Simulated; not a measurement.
# ClH3O3Si: a spread of methods and bases

How do the results and run time of ClH3O3Si respond when the settings are drawn wide?

The runs use an electronic-structure code, Gaussian basis; the settings change from run to run.

### Step 1. The molecule

The structure was relaxed beforehand with PBE0-D4 in a triple-zeta def2 set.

SMILES `O[Si](O)(O)Cl`, 8 atoms, charge 0, spin multiplicity 1.

Atoms are counted from 1 here; the program's logs count them from 0.

Bond lengths: O1–Si2 1.620 Å, O1–H6 0.958 Å, Si2–O3 1.620 Å, Si2–O4 1.620 Å, Si2–Cl5 2.059 Å, O3–H7 0.958 Å, O4–H8 0.958 Å. Angles: Si2–O1–H6 118.2°, O1–Si2–O3 109.6°, O1–Si2–O4 109.6°, O1–Si2–Cl5 109.4°, O3–Si2–O4 109.6°, O3–Si2–Cl5 109.4°, O4–Si2–Cl5 109.4°, Si2–O3–H7 118.2°, Si2–O4–H8 118.2°.

### Step 2. RPBE/pcseg-2

Options: D3(BJ) with three-body dispersion, the search for lower states set to light.

File in.yaml:

```yaml
crystal:
  periodic: [false, false, false]
  atoms:
    - {symbol: O, position_ang: [-0.816870, 0.285161, 1.342948]}
    - {symbol: Si, position_ang: [-0.004708, -0.000025, -0.029030]}
    - {symbol: O, position_ang: [1.347603, 0.890971, -0.054381]}
    - {symbol: O, position_ang: [0.379001, -1.571168, -0.116094]}
    - {symbol: Cl, position_ang: [-1.185529, 0.504771, -1.638951]}
    - {symbol: H, position_ang: [-1.176878, 1.162285, 1.481673]}
    - {symbol: H, position_ang: [1.882951, 0.878220, -0.849017]}
    - {symbol: H, position_ang: [-0.333468, -2.207315, -0.192949]}
basis:
  gaussian: {orbitals: pcseg-2}
hamiltonian: {xc: {name: RPBE}, dispersion: d3bjatm}
scf: {lower_state_search: light}
output: {forces: true}
```

Started as:

```sh
> dft run in.yaml --threads 4 --pin off --events-out ev --progress --plain --max-ram 10444MiB
```

What it wrote:

```text
Functional definition: RPBE
  name "RPBE"
  cite "Hammer, Hansen & Nørskov, Phys. Rev. B 59, 7413 (1999) doi:10.1103/PhysRevB.59.7413"
  cite "Perdew, Burke & Ernzerhof, Phys. Rev. Lett. 77, 3865 (1996) doi:10.1103/PhysRevLett.77.3865"
  parameter kappa = 0.804
  parameter beta = 0.06672455060314922
  exchange = rpbe_x(kappa = kappa, mu = beta*pi^2/3)
  correlation = pbe_c(beta = beta)
1146 factors; their error is unknown
mean field evaluation 1: about -26581.0330 eV, gradient 1.0e2 eV
mean field evaluation 2: about -26517.8719 eV, gradient 2.0e2 eV
mean field evaluation 4: about -26597.0614 eV, gradient 9.8e0 eV
mean field evaluation 8: about -26597.2690 eV, gradient 1.4e-1 eV
mean field evaluation 16: about -26597.2284 eV, gradient 2.2e-4 eV
mean field -26597.22844274 eV, -977.4301170216 hartree, gradient 1.6e-5 eV, S^2 0.000000; 0 other end points of the search recorded, 0 dependent functions left out
the calculation of the forces begins
reference -26597.22848355 eV, -977.4301185214 hartree; 29, 29 occupied and 171, 171 virtual orbitals, 1146 factors
Total energy: -26598.30751477 eV, -977.4697721874 hartree
Atom 0 at    -0.816870     0.285161     1.342948 Å, force    -0.210013    -0.246453     0.584324 eV/Å
Atom 1 at    -0.004708    -0.000025    -0.029030 Å, force    -0.265262     0.113199    -0.361397 eV/Å
Atom 2 at     1.347603     0.890971    -0.054381 Å, force     0.403211     0.410313     0.339819 eV/Å
Atom 3 at     0.379001    -1.571168    -0.116094 Å, force     0.489132    -0.454892     0.006066 eV/Å
Atom 4 at    -1.185529     0.504771    -1.638951 Å, force    -0.180618     0.077235    -0.246342 eV/Å
Atom 5 at    -1.176878     1.162285     1.481673 Å, force    -0.140698     0.360279     0.040008 eV/Å
Atom 6 at     1.882951     0.878220    -0.849017 Å, force     0.204705    -0.014985    -0.330162 eV/Å
Atom 7 at    -0.333468    -2.207315    -0.192949 Å, force    -0.300457    -0.244696    -0.032317 eV/Å
Dipole moment:    -0.063469     0.026701    -0.086661 e Å
```

Wall time 1.5 s (4 threads of AMD EPYC 7R13, shared host).

Largest force 0.668 eV/Å, dipole 0.53 D.

### Step 3. B3LYP5/def2-SVPD

Options: atoms shaken by 0.03 Å, the search for lower states set to light.

File in.yaml:

```yaml
crystal:
  periodic: [false, false, false]
  atoms:
    - {symbol: O, position_ang: [-0.864224, 0.323636, 1.344298]}
    - {symbol: Si, position_ang: [-0.050303, 0.041215, -0.036380]}
    - {symbol: O, position_ang: [1.376738, 0.898546, -0.044370]}
    - {symbol: O, position_ang: [0.364734, -1.560932, -0.157493]}
    - {symbol: Cl, position_ang: [-1.130848, 0.497976, -1.608794]}
    - {symbol: H, position_ang: [-1.178593, 1.199508, 1.479216]}
    - {symbol: H, position_ang: [1.885569, 0.900998, -0.809616]}
    - {symbol: H, position_ang: [-0.304800, -2.238631, -0.170612]}
basis:
  gaussian: {orbitals: def2-SVPD}
hamiltonian: {xc: {name: B3LYP5}}
scf: {lower_state_search: light}
```

Same command.

What it wrote:

```text
Functional definition: B3LYP5
  name "B3LYP5"
  cite "Stephens, Devlin, Chabalowski & Frisch, J. Phys. Chem. 98, 11623 (1994) doi:10.1021/j100096a001"
  cite "Becke, Phys. Rev. A 38, 3098 (1988) doi:10.1103/PhysRevA.38.3098"
  cite "Lee, Yang & Parr, Phys. Rev. B 37, 785 (1988) doi:10.1103/PhysRevB.37.785"
  cite "Vosko, Wilk & Nusair, Can. J. Phys. 58, 1200 (1980) doi:10.1139/p80-159"
  parameter a0 = 0.2
  parameter ax = 0.72
  parameter ac = 0.81
  exchange = (1 - a0 - ax)*slater_x + ax*b88_x + a0*exact_x
  correlation = (1 - ac)*vwn5_c + ac*lyp_c
1260 factors; their error is unknown
mean field evaluation 1: about -26566.5974 eV, gradient 8.9e1 eV
mean field evaluation 2: about -26537.8928 eV, gradient 1.5e2 eV
mean field evaluation 4: about -26579.8057 eV, gradient 4.6e0 eV
mean field evaluation 8: about -26579.9710 eV, gradient 1.8e-1 eV
mean field evaluation 16: about -26579.9710 eV, gradient 2.2e-5 eV
mean field -26579.97104210 eV, -976.7959192458 hartree, gradient 2.2e-5 eV, S^2 0.000000; 0 other end points of the search recorded, 0 dependent functions left out
reference -26579.97131479 eV, -976.7959292668 hartree; 29, 29 occupied and 115, 115 virtual orbitals, 1260 factors
Total energy: -26579.97131479 eV, -976.7959292668 hartree
```

Run time: 1.2 s. Hardware: 4 threads of AMD EPYC 7R13, shared host.

### Step 4. CAM-B3LYP/cc-pVTZ-DK

Set apart from the defaults: high accuracy, the search for lower states set to light.

File in.yaml:

```yaml
crystal:
  periodic: [false, false, false]
  atoms:
    - {symbol: O, position_ang: [-0.816870, 0.285161, 1.342948]}
    - {symbol: Si, position_ang: [-0.004708, -0.000025, -0.029030]}
    - {symbol: O, position_ang: [1.347603, 0.890971, -0.054381]}
    - {symbol: O, position_ang: [0.379001, -1.571168, -0.116094]}
    - {symbol: Cl, position_ang: [-1.185529, 0.504771, -1.638951]}
    - {symbol: H, position_ang: [-1.176878, 1.162285, 1.481673]}
    - {symbol: H, position_ang: [1.882951, 0.878220, -0.849017]}
    - {symbol: H, position_ang: [-0.333468, -2.207315, -0.192949]}
basis:
  gaussian: {orbitals: cc-pVTZ-DK}
hamiltonian: {xc: {name: CAM-B3LYP}}
accuracy: high
scf: {lower_state_search: light}
```

Launched as before.

What it wrote:

```text
Functional definition: CAM-B3LYP
  name "CAM-B3LYP"
  cite "Yanai, Tew & Handy, Chem. Phys. Lett. 393, 51 (2004) doi:10.1016/j.cplett.2004.06.011"
  cite "Iikura, Tsuneda, Yanai & Hirao, J. Chem. Phys. 115, 3540 (2001) doi:10.1063/1.1383587"
  cite "Becke, Phys. Rev. A 38, 3098 (1988) doi:10.1103/PhysRevA.38.3098"
  cite "Lee, Yang & Parr, Phys. Rev. B 37, 785 (1988) doi:10.1103/PhysRevB.37.785"
  cite "Vosko, Wilk & Nusair, Can. J. Phys. 58, 1200 (1980) doi:10.1139/p80-159"
  parameter alpha = 0.19
  parameter beta = 0.46
  parameter omega = 0.33/bohr
  parameter ac = 0.81
  # Exact exchange under (alpha + beta erf(omega r))/r, Becke's under what is left of 1/r.
  exchange = (1 - alpha - beta)*b88_x + beta*b88_x_sr(omega) + alpha*exact_x + beta*exact_x_lr(omega)
  correlation = (1 - ac)*vwn5_c + ac*lyp_c
3455 factors; integrals over basis functions are off by at most 6.0e-9 eV
485 factors; integrals over basis functions are off by at most 1.9e-9 eV
mean field evaluation 1: about -26647.4838 eV, gradient 8.3e1 eV
mean field evaluation 2: about -26641.0632 eV, gradient 1.0e2 eV
mean field evaluation 4: about -26657.6445 eV, gradient 1.7e0 eV
mean field evaluation 8: about -26657.7880 eV, gradient 2.3e-1 eV
mean field evaluation 16: about -26657.7881 eV, gradient 1.9e-5 eV
mean field -26657.78811102 eV, -979.6556437821 hartree, gradient 4.0e-8 eV, S^2 0.000000; 0 other end points of the search recorded, 0 dependent functions left out
reference -26657.78813002 eV, -979.6556444805 hartree; 29, 29 occupied and 171, 171 virtual orbitals, 3455 factors
Total energy: -26657.78813002 eV, -979.6556444805 hartree
Relativity: scalar
```

Run time: 8 s. Hardware: 4 threads of AMD EPYC 7R13, shared host; peak memory 1.3 GiB.

### Step 5. B97M-V/aug-cc-pVTZ

This run has relativity set to none, the search for lower states set to off.

Edit in.yaml of step 4 so:

```diff
@@ -12,5 +12,5 @@
 basis:
-  gaussian: {orbitals: cc-pVTZ-DK}
-hamiltonian: {xc: {name: CAM-B3LYP}}
-accuracy: high
-scf: {lower_state_search: light}
+  gaussian: {orbitals: aug-cc-pVTZ}
+hamiltonian: {xc: {name: B97M-V}, pseudopotentials: {relativity: none}}
+scf: {lower_state_search: off}
+output: {forces: true}
```

The command is unchanged.

What it wrote:

```text
Functional definition: B97M-V
  name "B97M-V"
  cite "Mardirossian & Head-Gordon, J. Chem. Phys. 142, 074111 (2015) doi:10.1063/1.4907719"
  cite "Becke, J. Chem. Phys. 107, 8554 (1997) doi:10.1063/1.475007"
  cite "Vydrov & Van Voorhis, J. Chem. Phys. 133, 244103 (2010) doi:10.1063/1.3521275"
  # Of w^i u^j: cxij and so on, Table III.
  parameter cx00 = 1.000
  parameter cx01 = 1.308
  parameter cx02 = 1.901
  parameter cx10 = 0.416
  parameter cx11 = 3.070
  parameter css00 = 1.000
  parameter css02 = -1.855
  parameter css10 = -5.668
  parameter css32 = -20.497
  parameter css42 = -20.364
  parameter cos00 = 1.000
  parameter cos01 = 1.573
  parameter cos03 = -6.298
  parameter cos10 = 2.535
  parameter cos32 = -6.427
  parameter b = 6.0
  parameter c = 0.01
  gx(w, u) = cx00 + cx01*u + cx02*u^2 + (cx10 + cx11*u)*w
  gss(w, u) = css00 + css02*u^2 + css10*w + (css32*w^3 + css42*w^4)*u^2
  gos(w, u) = cos00 + cos01*u + cos03*u^3 + cos10*w + cos32*w^3*u^2
  exchange = spin_sum(e_x_unif_s*gx(b97_w, b97_u_x))
  correlation = spin_sum(e_c_pw_mod_same_spin*gss(b97_w, b97_u_same))
      + integral(e_c_pw_mod_opposite_spin*gos(b97_w_opposite, b97_u_opposite)) + vv10(b, c)
these checks for a lower state are left out or cut short: stability, starts, cluster_reference, orbital_swaps, neighbouring_geometries, increment
1527 factors; their error is unknown
mean field evaluation 1: about -26578.5492 eV, gradient 9.5e1 eV
mean field evaluation 2: about -26539.8823 eV, gradient 1.7e2 eV
mean field evaluation 4: about -26592.5500 eV, gradient 6.4e0 eV
mean field evaluation 8: about -26592.6116 eV, gradient 2.7e-1 eV
mean field evaluation 16: about -26592.6117 eV, gradient 1.1e-4 eV
mean field -26592.61168722 eV, -977.2604543858 hartree, gradient 9.9e-6 eV, S^2 0.000000; 0 other end points of the search recorded, 0 dependent functions left out
the calculation of the forces begins
reference -26592.61177088 eV, -977.2604574602 hartree; 29, 29 occupied and 278, 278 virtual orbitals, 1527 factors
Total energy: -26592.61177088 eV, -977.2604574602 hartree
Atom 0 at    -0.816870     0.285161     1.342948 Å, force    -0.057642     0.155042     0.091053 eV/Å
Atom 1 at    -0.004708    -0.000025    -0.029030 Å, force    -0.040462     0.017066    -0.054848 eV/Å
Atom 2 at     1.347603     0.890971    -0.054381 Å, force     0.153456     0.005938    -0.110099 eV/Å
Atom 3 at     0.379001    -1.571168    -0.116094 Å, force    -0.095490    -0.161768     0.019546 eV/Å
Atom 4 at    -1.185529     0.504771    -1.638951 Å, force    -0.053871     0.023004    -0.073586 eV/Å
Atom 5 at    -1.176878     1.162285     1.481673 Å, force     0.069667    -0.164072    -0.032576 eV/Å
Atom 6 at     1.882951     0.878220    -0.849017 Å, force    -0.105990    -0.000376     0.147035 eV/Å
Atom 7 at    -0.333468    -2.207315    -0.192949 Å, force     0.130332     0.125166     0.013475 eV/Å
Dipole moment:    -0.063097     0.026567    -0.086172 e Å
Checks for a lower state left out: stability, starts, cluster_reference, orbital_swaps, neighbouring_geometries, increment
```

Run time: 5.5 s. Hardware: 4 threads of AMD EPYC 7R13, shared host; peak memory 0.58 GiB.

Largest force 0.189 eV/Å, dipole 0.53 D.

### Step 6. SVWN5/6-31G

This run has charge -1, multiplicity 2, density fitting with cc-pVTZ-jkfit, high accuracy.

Edit in.yaml of step 5 so:

```diff
@@ -12,5 +12,7 @@
 basis:
-  gaussian: {orbitals: aug-cc-pVTZ}
-hamiltonian: {xc: {name: B97M-V}, pseudopotentials: {relativity: none}}
-scf: {lower_state_search: off}
+  gaussian: {orbitals: 6-31G, fitting: {mean_field: cc-pVTZ-jkfit}}
+total_charge: -1
+magnetization: {spin_polarized: true, initial_magnetization: 1}
+hamiltonian: {xc: {name: SVWN5}}
+accuracy: high
 output: {forces: true}
```

Launched as before.

What it wrote:

```text
Functional definition: SVWN5
  name "SVWN5"
  cite "Dirac, Proc. Camb. Phil. Soc. 26, 376 (1930) doi:10.1017/S0305004100016108"
  cite "Slater, Phys. Rev. 81, 385 (1951) doi:10.1103/PhysRev.81.385"
  cite "Vosko, Wilk & Nusair, Can. J. Phys. 58, 1200 (1980) doi:10.1139/p80-159"
  exchange = slater_x
  correlation = vwn5_c
569 factors; integrals over basis functions are off by at most 2.9e-3 eV
mean field evaluation 1: about -26465.2392 eV, gradient 4.3e1 eV
mean field evaluation 2: about -26441.7593 eV, gradient 9.0e1 eV
mean field evaluation 4: about -26471.9075 eV, gradient 3.1e0 eV
mean field evaluation 8: about -26471.9640 eV, gradient 7.3e-2 eV
mean field evaluation 16: about -26471.9640 eV, gradient 3.7e-6 eV
mean field -26471.96400175 eV, -972.8267337225 hartree, gradient 2.9e-8 eV, S^2 0.750406; 0 other end points of the search recorded, 0 dependent functions left out
the calculation of the forces begins
reference -26471.96400485 eV, -972.8267338367 hartree; 30, 29 occupied and 29, 30 virtual orbitals, 569 factors
Total energy: -26471.96400485 eV, -972.8267338367 hartree
Atom 0 at    -0.816870     0.285161     1.342948 Å, force    -0.992761    -1.475906     2.580642 eV/Å
Atom 1 at    -0.004708    -0.000025    -0.029030 Å, force     0.312784    -0.133661     0.426298 eV/Å
Atom 2 at     1.347603     0.890971    -0.054381 Å, force     1.599088     2.029749     1.774350 eV/Å
Atom 3 at     0.379001    -1.571168    -0.116094 Å, force     2.504831    -1.880408    -0.112104 eV/Å
Atom 4 at    -1.185529     0.504771    -1.638951 Å, force    -2.345301     1.002553    -3.197619 eV/Å
Atom 5 at    -1.176878     1.162285     1.481673 Å, force    -0.945147     2.240968     0.591680 eV/Å
Atom 6 at     1.882951     0.878220    -0.849017 Å, force     1.577585     0.039916    -1.943229 eV/Å
Atom 7 at    -0.333468    -2.207315    -0.192949 Å, force    -1.711079    -1.823212    -0.120017 eV/Å
Dipole moment:    -0.198010     0.084296    -0.270003 e Å
```

Run time: 0.95 s. Hardware: 4 threads of AMD EPYC 7R13, shared host.

Largest force 4.090 eV/Å, ⟨S²⟩ 0.750.

(Part 1 of 2 ends here.)
